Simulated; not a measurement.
# Ni: which magnetic state does the SCF reach?

Aim: see which self-consistent states Ni reaches from different starts at one fixed geometry, and which of them is lowest. System: Ni, its experimental structure (space group Fm-3m, primitive cell doubled); the cell holds 2 atoms. Source: COD entry 9012988, which need not be the ambient phase.

Computed with an electronic-structure code (DFT LDA, PAW, plane waves, scalar-relativistic, unless a step's input says otherwise).

## Step 1: The system as given

The structure is cubic, space group Fm-3m (No. 225). The conventional cell has a = 3.536 Å, b = 3.536 Å, c = 3.536 Å, α = 90.00°, β = 90.00°, γ = 90.00°. Ni (site symmetry m-3m) is surrounded by 12 Ni at 2.50 Å.

Structure file:

```cif
data_structure
_symmetry_space_group_name_H-M 'Fm-3m'
_symmetry_Int_Tables_number 225
_cell_length_a 3.5359
_cell_length_b 3.5359
_cell_length_c 3.5359
_cell_angle_alpha 90.000
_cell_angle_beta 90.000
_cell_angle_gamma 90.000
_cell_volume 44.21
loop_
_atom_site_label
_atom_site_type_symbol
_atom_site_symmetry_multiplicity
_atom_site_Wyckoff_symbol
_atom_site_fract_x
_atom_site_fract_y
_atom_site_fract_z
_atom_site_occupancy
Ni1 Ni 4 a 0.00000 0.00000 0.00000 1
```

In tables a label like Ni2 counts atoms in the order of input.yaml; a structure file may count by element.

Planned first: parallel moments, plain SCF; opposed moments +-, plain SCF; no spin polarisation; spin on, no moments given (the program may seed its own), plain SCF. What is tried next depends on their ends.

“Plain SCF” means no search for lower states. 

Moments by site are taken inside atomic spheres; the rest lies between them.

## Step 2: Parallel moments, plain SCF

File input.yaml:

```yaml
crystal:
  lattice:
    - [0.0, -1.76795, -1.76795]
    - [-3.5359, -1.76795, -1.76795]
    - [0.0, 1.76795, -1.76795]
  atoms:
    - { symbol: Ni, position: [0.0, 0.0, 0.0], spin: 2.0 }
    - { symbol: Ni, position: [0.0, 0.5, 0.5], spin: 2.0 }
magnetization:
  spin_polarized: true
hamiltonian:
  xc: lda
  pseudopotentials: { kind: paw }
basis:
  ecutwfc: 420
kpoints:
  mp_grid: { grid: [14, 8, 11] }
scf:
  occupations: { method: gaussian, width: 0.1 }
  lower_state_search: "off"
output:
  forces: true
  stress: true
```

Output, cut to the lines that bear on the results:

```text
Warning: crystal.symmetry: narrowed to the stabiliser of the k-point mesh — unitary ops 32 → 8; excluded 24 operations that carry a point of the 14×8×11 mesh (shift [0, 0, 0]) off the mesh (the run samples exactly the mesh kpoints.mp_grid names, as under crystal.symmetry.detect: false, [...]
Pseudopotentials: kind: paw
Pseudopotential: Ni, paw, valence charge 18, recommended cutoff 420 eV (normal), Ni.paw
Functional definition: SPW92
[...]
Crystal: 2 atoms, lattice volume = 22.104 Å³
Basis set: ecut = 420 eV, 403 PW (Γ)
Bands: 24, of which v1, the nominal top of the filled ones, is band 18 counted from 1 (17 counted from 0)
Symmetry: 8 space group operations
k-points: 348 of 1232
[...]
Starting moments: Σ|m| = 4 μB on 2 of 2 sites
[...]
SCF iter   1: F=—  HF=-11546.083321 eV  |F-HF|=—  |Δ(HF+E_count)|=         —  Δρ=1.26e-1 (↑1.26e-1 ↓1.18e-1)  dr2=2.07e-2  dr2_m=2.99e0  M=1.882 μB ∫|m|=2.061 μB  β_m=0.30  ethr=5.71e-5  ⟨swp⟩=1.0  Hψ=82127  notcnv=0
[...]
spin-set hold released at iteration 1 (the charge has settled, or the pull on large starting moments outlasts its swing): the magnetisation degrees of freedom join the quasi-Newton model from the next iteration; the mixer history was flushed
[...]
SCF iter  10: F=-11546.627174 eV  HF=-11546.627174 eV  |F-HF|=1.31e-10  |Δ(HF+E_count)|=   1.32e-9  Δρ=2.18e-6 (↑8.97e-7 ↓2.18e-6)  dr2=1.97e-10  dr2_m=4.24e-10  M=1.216 μB ∫|m|=1.353 μB  ethr=2.30e-11  ⟨swp⟩=1.8  Hψ=48228  notcnv=0
[...]
SCF converged after 10 iterations
Magnetization: 1.2162 μB (18.6081 up, 17.3919 down)
Absolute magnetization: 1.3543 μB (∫|ρ↑−ρ↓|, with the PAW one-centre terms)
Spin contamination: 0.0090 ħ² per cell (⟨S²⟩ above its minimum at these occupations)
Per-site moments (μB) at R_I (Å): [(0.6378308699422849, 1.0313567828839743), (0.6378308699422846, 1.0313567828839743)]
Free energy (F): -11546.627174 eV
[...]
E sigma→0 (E₀):  -11546.617678 eV
Entropy (-TS):   -0.018992 eV (-9.496 meV/atom)
Fermi energy:    17.354879 eV
[...]
--- Forces (eV/Å), atoms counted from 1 ---
  atom   1  Ni     0.00000000     0.00000000     0.00000000
  atom   2  Ni    -0.00000000     0.00000000    -0.00000000
[...]
--- Stress (GPa, compression-positive) ---
      -19.489646       0.066607       0.066607
        0.066607     -19.697290       0.067334
        0.066607       0.067334     -19.697290
  P = ⅓ Tr σ = -19.6281 GPa (-196.281 kbar)
```

Run time: 9.7 s. Hardware: 2 threads of an x86-64 CPU, shared host; peak memory 0.55 GiB.

The state reached is ferromagnetic, site moments Ni1 0.64, Ni2 0.64 μB, total 1.22 μB per cell, no gap on the k-mesh.

## Step 3: Opposed moments +-, plain SCF

input.yaml, as its differences from that of step 2:

```diff
@@ -7,3 +7,3 @@
     - { symbol: Ni, position: [0.0, 0.0, 0.0], spin: 2.0 }
-    - { symbol: Ni, position: [0.0, 0.5, 0.5], spin: 2.0 }
+    - { symbol: Ni, position: [0.0, 0.5, 0.5], spin: -2.0 }
 magnetization:
```

Output, cut to the lines that bear on the results:

```text
Warning: crystal.symmetry: narrowed to the stabiliser of the k-point mesh — unitary ops 16 → 4; excluded 12 operations that carry a point of the 14×8×11 mesh (shift [0, 0, 0]) off the mesh (the run samples exactly the mesh kpoints.mp_grid names, as under crystal.symmetry.detect: false, [...]
[... 9 lines as in an earlier run ...]
Symmetry: 4 space group operations
[... 6 lines as in an earlier run ...]
Starting moments: Σ|m| = 4 μB on 2 of 2 sites
[... 2 lines as in an earlier run ...]
spin-down is spin-up translated by (0, 0.5, 0.5): one eigenproblem is solved per k-point and the antiferromagnetic symmetry of the starting moments is kept exactly by this SCF (crystal.symmetry.spin_inversion_symmetry: false solves both channels; [...]
SCF iter   1: F=—  HF=-11545.692116 eV  |F-HF|=—  |Δ(HF+E_count)|=         —  Δρ=1.51e-1 (↑1.51e-1 ↓1.51e-1)  dr2=1.30e-2  dr2_m=4.62e0  M=0.000 μB ∫|m|=1.692 μB  β_m=0.30  ethr=3.61e-5  ⟨swp⟩=1.4  Hψ=41830  notcnv=0
[...]
[... 1 line as in an earlier run ...]
[...]
SCF iter  18: F=-11546.534553 eV  HF=-11546.534553 eV  |F-HF|=4.89e-10  |Δ(HF+E_count)|=  2.56e-10  Δρ=1.28e-6 (↑1.28e-6 ↓1.28e-6)  dr2=4.91e-10  dr2_m=1.04e-11  M=0.000 μB ∫|m|=0.000 μB  ethr=1.00e-12  ⟨swp⟩=1.7  Hψ=22113  notcnv=0
WARN: the starting moments were not kept: the SCF closed with an absolute magnetisation of 1.1e-5 μB, where they sum to 4 μB in size (2 sites). That is at most 0.1 of that sum. Measured as dr2_m measures the in/out step, that magnetisation stands 1.7e-10 eV from none, at or under the [...]
SCF converged after 18 iterations
Magnetization: 0.0000 μB (18.0000 up, 18.0000 down)
Absolute magnetization: 0.0000 μB (∫|ρ↑−ρ↓|, with the PAW one-centre terms)
Spin contamination: 0.0000 ħ² per cell (⟨S²⟩ above its minimum at these occupations)
Per-site moments (μB) at R_I (Å): [(-5.3443219033496605e-6, 1.0313567828839743), (5.3443219033496605e-6, 1.0313567828839743)]
Free energy (F): -11546.534553 eV
[...]
E sigma→0 (E₀):  -11546.513460 eV
Entropy (-TS):   -0.042187 eV (-21.093 meV/atom)
Fermi energy:    17.170867 eV
[...]
--- Forces (eV/Å), atoms counted from 1 ---
  atom   1  Ni     0.00000000    -0.00000000     0.00000000
  atom   2  Ni     0.00000000     0.00000000     0.00000000
[...]
--- Stress (GPa, compression-positive) ---
      -20.642224       0.013205       0.013205
        0.013205     -20.407350       0.022713
        0.013205       0.022713     -20.407350
  P = ⅓ Tr σ = -20.4856 GPa (-204.856 kbar)
```

It took 6.5 s on 2 threads of an x86-64 CPU, shared host; peak memory 0.51 GiB.

The state reached is non-magnetic, no gap on the k-mesh. Against step 2, the lowest until now, it is 46.3 meV/atom higher.

## Step 4: No spin polarisation

input.yaml, as its differences from that of step 3:

```diff
@@ -6,6 +6,4 @@
   atoms:
-    - { symbol: Ni, position: [0.0, 0.0, 0.0], spin: 2.0 }
-    - { symbol: Ni, position: [0.0, 0.5, 0.5], spin: -2.0 }
-magnetization:
-  spin_polarized: true
+    - { symbol: Ni, position: [0.0, 0.0, 0.0] }
+    - { symbol: Ni, position: [0.0, 0.5, 0.5] }
 hamiltonian:
```

Output, cut to the lines that bear on the results:

```text
[... 9 lines as in an earlier run ...]
Bands: 22, of which v1, the nominal top of the filled ones, is band 18 counted from 1 (17 counted from 0)
[... 6 lines as in an earlier run ...]
[...]
[... 2 lines as in an earlier run ...]
SCF iter   1: F=—  HF=-11546.549913 eV  |F-HF|=—  |Δ(HF+E_count)|=         —  Δρ=2.77e-2  dr2=7.72e-2  ethr=1.77e-3  ⟨swp⟩=4.4  Hψ=27658  notcnv=0
[...]
SCF iter   6: F=-11546.534553 eV  HF=-11546.534553 eV  |F-HF|=7.57e-8  |Δ(HF+E_count)|=   1.22e-7  Δρ=4.48e-5  dr2=9.84e-8  ethr=2.78e-10  ⟨swp⟩=3.1  Hψ=28724  notcnv=0
[...]
SCF converged after 6 iterations
Free energy (F): -11546.534553 eV
[...]
E sigma→0 (E₀):  -11546.513460 eV
Entropy (-TS):   -0.042186 eV (-21.093 meV/atom)
Fermi energy:    17.170801 eV
[... 25 lines left out: energy terms, forces, stress ...]
```

It took 2.2 s on 2 threads of an x86-64 CPU, shared host; peak memory 0.47 GiB.

Nothing new: the 6 iterations lead to the state found in step 3 (non-magnetic).

## Step 5: Spin on, no moments given (the program may seed its own), plain SCF

input.yaml, as its differences from that of step 4:

```diff
@@ -21 +21,3 @@
   stress: true
+magnetization:
+  spin_polarized: true
```

Output, cut to the lines that bear on the results:

```text
[... 1 line as in an earlier run ...]
band count auto-derived: 24 (N_el = 36.0; filled up to band 18; 22 by the electrons, moments and atoms)
[... 18 lines as in an earlier run ...]
[...]
SCF iter   1: F=—  HF=-11545.246984 eV  |F-HF|=—  |Δ(HF+E_count)|=         —  Δρ=1.90e-1 (↑1.67e-1 ↓1.90e-1)  dr2=8.83e-2  dr2_m=6.47e0  M=2.567 μB ∫|m|=2.567 μB  ethr=7.54e-5  ⟨swp⟩=1.3  Hψ=41515  notcnv=0
[...]
SCF iter  10: F=-11546.627174 eV  HF=-11546.627174 eV  |F-HF|=1.10e-8  |Δ(HF+E_count)|=   1.43e-7  Δρ=1.14e-5 (↑2.66e-6 ↓1.14e-5)  dr2=1.51e-8  dr2_m=4.86e-9  M=1.216 μB ∫|m|=1.353 μB  ethr=2.78e-10  ⟨swp⟩=4.0  Hψ=52329  notcnv=0
[...]
SCF converged after 10 iterations
Magnetization: 1.2162 μB (18.6081 up, 17.3919 down)
Absolute magnetization: 1.3543 μB (∫|ρ↑−ρ↓|, with the PAW one-centre terms)
Spin contamination: 0.0090 ħ² per cell (⟨S²⟩ above its minimum at these occupations)
Per-site moments (μB) at R_I (Å): [(0.6378339053112735, 1.0313567828839743), (0.6378339053112732, 1.0313567828839743)]
Free energy (F): -11546.627174 eV
[...]
E sigma→0 (E₀):  -11546.617678 eV
Entropy (-TS):   -0.018992 eV (-9.496 meV/atom)
Fermi energy:    17.354837 eV
[... 25 lines left out: energy terms, forces, stress ...]
```

It took 6.6 s on 2 threads of an x86-64 CPU, shared host; peak memory 0.56 GiB.

The run ends in the same state as step 2 (ferromagnetic); it took 10 iterations.

## Step 6: Parallel moments scaled by 0.2, plain SCF

input.yaml, as its differences from that of step 5:

```diff
@@ -6,4 +6,6 @@
   atoms:
-    - { symbol: Ni, position: [0.0, 0.0, 0.0] }
-    - { symbol: Ni, position: [0.0, 0.5, 0.5] }
+    - { symbol: Ni, position: [0.0, 0.0, 0.0], spin: 0.4 }
+    - { symbol: Ni, position: [0.0, 0.5, 0.5], spin: 0.4 }
+magnetization:
+  spin_polarized: true
 hamiltonian:
@@ -21,3 +23 @@
   stress: true
-magnetization:
-  spin_polarized: true
```

Output, cut to the lines that bear on the results:

```text
[... 9 lines as in an earlier run ...]
Bands: 23, of which v1, the nominal top of the filled ones, is band 18 counted from 1 (17 counted from 0)
[... 7 lines as in an earlier run ...]
Starting moments: Σ|m| = 0.8 μB on 2 of 2 sites
[... 2 lines as in an earlier run ...]
[...]
SCF iter   1: F=—  HF=-11546.582902 eV  |F-HF|=—  |Δ(HF+E_count)|=         —  Δρ=3.58e-2 (↑3.58e-2 ↓2.85e-2)  dr2=2.42e-2  dr2_m=1.92e-1  M=1.045 μB ∫|m|=1.071 μB  β_m=1.00  ethr=6.74e-5  ⟨swp⟩=1.0  Hψ=79218  notcnv=0
[...]
spin-set hold released at iteration 9 (site moments contracting): the magnetisation degrees of freedom join the quasi-Newton model from the next iteration; the mixer history was flushed
[...]
SCF iter  15: F=-11546.627174 eV  HF=-11546.627174 eV  |F-HF|=8.77e-10  |Δ(HF+E_count)|=   7.61e-9  Δρ=2.45e-6 (↑1.12e-6 ↓2.45e-6)  dr2=9.42e-10  dr2_m=1.49e-10  M=1.216 μB ∫|m|=1.353 μB  ethr=3.60e-11  ⟨swp⟩=2.1  Hψ=48934  notcnv=0
[...]
SCF converged after 15 iterations
Magnetization: 1.2162 μB (18.6081 up, 17.3919 down)
Absolute magnetization: 1.3543 μB (∫|ρ↑−ρ↓|, with the PAW one-centre terms)
Spin contamination: 0.0090 ħ² per cell (⟨S²⟩ above its minimum at these occupations)
Per-site moments (μB) at R_I (Å): [(0.6378264090199871, 1.0313567828839743), (0.6378264090199869, 1.0313567828839743)]
Free energy (F): -11546.627174 eV
[...]
E sigma→0 (E₀):  -11546.617678 eV
Entropy (-TS):   -0.018992 eV (-9.496 meV/atom)
Fermi energy:    17.354900 eV
[... 25 lines left out: energy terms, forces, stress ...]
```

It took 9 s on 2 threads of an x86-64 CPU, shared host; peak memory 0.55 GiB.

Nothing new: the 15 iterations lead to the state found in step 2 (ferromagnetic).

[end of part 1 of 2]
